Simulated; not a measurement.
## Molecular dynamics of Ca$_{4}$Al$_{4}$F$_{19}$

The input (input.yaml):

```yaml
accuracy: low
crystal:
  lattice:
    - [-8.712, 0.0, 0.0]
    - [0.0, -6.317, 0.0]
    - [-3.110471, 0.0, 6.658286]
  atoms:
    - { symbol: Ca, position: [0.0, 0.4576, 0.25] }
    - { symbol: Ca, position: [0.0, 0.5424, 0.75] }
    - { symbol: Al, position: [0.5, 0.5, 0.0] }
    - { symbol: Al, position: [0.5, 0.5, 0.5] }
    - { symbol: F, position: [0.0, 0.0578, 0.25] }
    - { symbol: F, position: [0.0, 0.9422, 0.75] }
    - { symbol: F, position: [0.9886, 0.2831, 0.9737] }
    - { symbol: F, position: [0.0114, 0.2831, 0.5263] }
    - { symbol: F, position: [0.0114, 0.7169, 0.0263] }
    - { symbol: F, position: [0.9886, 0.7169, 0.4737] }
    - { symbol: F, position: [0.7211, 0.5178, 0.887] }
    - { symbol: F, position: [0.2789, 0.5178, 0.613] }
    - { symbol: F, position: [0.2789, 0.4822, 0.113] }
    - { symbol: F, position: [0.7211, 0.4822, 0.387] }
    - { symbol: Ca, position: [0.5, 0.9576, 0.25] }
    - { symbol: Ca, position: [0.5, 0.0424, 0.75] }
    - { symbol: Al, position: [0.0, 0.0, 0.0] }
    - { symbol: Al, position: [0.0, 0.0, 0.5] }
    - { symbol: F, position: [0.5, 0.5578, 0.25] }
    - { symbol: F, position: [0.5, 0.4422, 0.75] }
    - { symbol: F, position: [0.4886, 0.7831, 0.9737] }
    - { symbol: F, position: [0.5114, 0.2169, 0.0263] }
    - { symbol: F, position: [0.4886, 0.2169, 0.4737] }
    - { symbol: F, position: [0.2211, 0.0178, 0.887] }
    - { symbol: F, position: [0.7789, 0.0178, 0.613] }
    - { symbol: F, position: [0.7789, 0.9822, 0.113] }
    - { symbol: F, position: [0.2211, 0.9822, 0.387] }
basis:
  ecutwfc: 420.0
kpoints:
  mp_grid: { grid: [1, 2, 2] }
hamiltonian:
  xc: pbesol
scf:
  occupations: { method: fermi_dirac, width: 0.05 }
  lower_state_search: "off"
md:
  timestep: 3.0
  n_steps: 210
  ensemble: nvt_langevin
  temperature: 900.0
  initial_velocities: maxwell_boltzmann
  seed: 66541
  friction: 0.02
```

Run as:

```bash
$ dft run input.yaml --threads 2 --pin off --max-ram 5120MiB --backend cpu --events-out ev --progress --plain --runs-dir out
```

It starts from an unrelaxed structure (largest force component 0.47 eV/Å).

Output, in part (step lines):

```
md step     0: t =     0.00 fs  T =   866.7 K  F+E_penalty+E_count = -24525.78977065 eV  E_kin = 3.024684 eV  (19 SCF iters)
md step     1: t =     3.00 fs  T =   891.4 K  F+E_penalty+E_count = -24525.64234799 eV  E_kin = 3.110912 eV  (16 SCF iters)
md step     2: t =     6.00 fs  T =   871.0 K  F+E_penalty+E_count = -24525.21413216 eV  E_kin = 3.039946 eV  (16 SCF iters)
md step     3: t =     9.00 fs  T =   791.9 K  F+E_penalty+E_count = -24524.66096896 eV  E_kin = 2.763893 eV  (16 SCF iters)
md step     4: t =    12.00 fs  T =   652.8 K  F+E_penalty+E_count = -24524.17724536 eV  E_kin = 2.278297 eV  (15 SCF iters)
md step     5: t =    15.00 fs  T =   652.9 K  F+E_penalty+E_count = -24523.79767133 eV  E_kin = 2.278766 eV  (12 SCF iters)
md step     6: t =    18.00 fs  T =   581.3 K  F+E_penalty+E_count = -24523.48976944 eV  E_kin = 2.028699 eV  (12 SCF iters)
md step     7: t =    21.00 fs  T =   534.1 K  F+E_penalty+E_count = -24523.31525257 eV  E_kin = 1.863951 eV  (12 SCF iters)
[... lines left out ...]
md step   210: t =   630.00 fs  T =   839.1 K  F+E_penalty+E_count = -24522.74202390 eV  E_kin = 2.928634 eV  (13 SCF iters)
```

The steps, from the saved trajectory:

```
time (fs)  T (K)  potential energy less start (eV)
      0.0    867                             0.000
     21.0    534                             2.475
     42.0    812                             2.468
     63.0    690                             2.303
     84.0    696                             3.015
    105.0    723                             2.504
    126.0    818                             2.385
    147.0    722                             2.276
    168.0    801                             2.203
    189.0    781                             2.276
    210.0    819                             2.338
    231.0    922                             2.813
    252.0    916                             3.144
    273.0   1037                             2.953
    294.0    639                             3.491
    315.0    903                             2.555
    336.0    800                             2.247
    357.0    813                             2.466
    378.0    815                             2.233
    399.0    759                             2.393
    420.0    843                             2.749
    441.0    828                             2.441
    462.0    839                             2.179
    483.0    948                             1.965
    504.0    777                             2.495
    525.0    579                             3.149
    546.0    861                             3.316
    567.0    790                             3.398
    588.0   1039                             2.459
    609.0    534                             3.477
    630.0    839                             3.048
```

All steps were run. A run of 0.63 ps of so small a system gives no equilibrium averages. Limits of this set-up: coarse k mesh, odd electron count without spin, low accuracy level.

Mean squared displacements from the first frame to the last, about the centre of mass: Ca 0.09 Å², Al 0.07 Å², F 0.21 Å².

Last frame:

```xyz
27
Lattice="-8.7120 0.0000 0.0000 0.0000 -6.3170 0.0000 -3.1105 0.0000 6.6583" Properties=species:S:1:pos:R:3
Ca -1.351 -2.695 1.916
Ca -2.961 -3.294 5.505
Al -4.788 -3.214 -0.006
Al -6.460 -3.164 3.384
F -1.017 -0.166 2.272
F -2.865 -5.778 5.325
F -12.230 -1.676 6.873
F -2.727 -1.560 3.872
F -0.723 -4.417 0.445
F -10.099 -4.327 3.833
F -9.581 -2.929 6.198
F -4.889 -3.991 4.406
F -3.220 -3.609 0.914
F -7.909 -2.372 2.729
Ca -5.231 -5.810 1.766
Ca -7.000 -0.267 5.133
Al -0.550 0.105 0.470
Al -1.935 0.176 3.821
F -5.525 -3.697 1.858
F -7.144 -2.851 5.153
F -7.947 -4.997 6.302
F -4.526 -1.457 0.414
F -5.795 -1.250 3.521
F -5.331 -0.115 6.600
F -9.276 -0.616 4.394
F -7.645 -6.032 1.145
F -3.381 -5.659 2.708
```

Run time: 24 min on 2 threads of Arm Neoverse V1 (shared host), peak memory 0.91 GiB.
